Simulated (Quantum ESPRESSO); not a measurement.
## MgSi: zone-centre phonons under several settings

```
Si Mg
1.0
     2.90839    0.00000    0.00000
     0.00000    2.90839    0.00000
     0.00000    0.00000    4.10343
Si Mg
1 1
Direct
  0.50000 0.50000 0.50000
  0.00000 0.00000 0.00000
```

The cell comes from a database or a generator and needn't be the stable form of this composition.


```tsv
level	potentials	cutoff (eV)	pressure (GPa)	lowest optical mode without the field (cm⁻¹)	highest optical mode without the field (cm⁻¹)
PBE	SSSP 1.3 efficiency PBE	748	0.6	179	288
PBE	GBRV 1.5 PBE	612	0.7	179	289
PBE	SG15 PBE 1.2	952	?	?	?
PBE	SPMS 1.0 PBE	952	0.8	181	291
```

What stands in the row left open?

Pressure 0.8 GPa; lowest optical mode without the field 181 cm⁻¹; highest optical mode without the field 292 cm⁻¹.

Caveats: all runs use coarse meshes; the mesh is thin for the phonons of a metal.

For the row left open. Caveat: the k mesh is coarse (spacing up to 0.36 Å⁻¹), so the values aren't converged; the mesh is thin for the phonons of a metal.

The runs don't all hold the same shells in valence.

Timing: 4 timed runs behind this (PBE phonon) needed 53 s to 1.9 min of wall time each, on one thread of Arm Neoverse V2. The hosts were shared with other jobs.
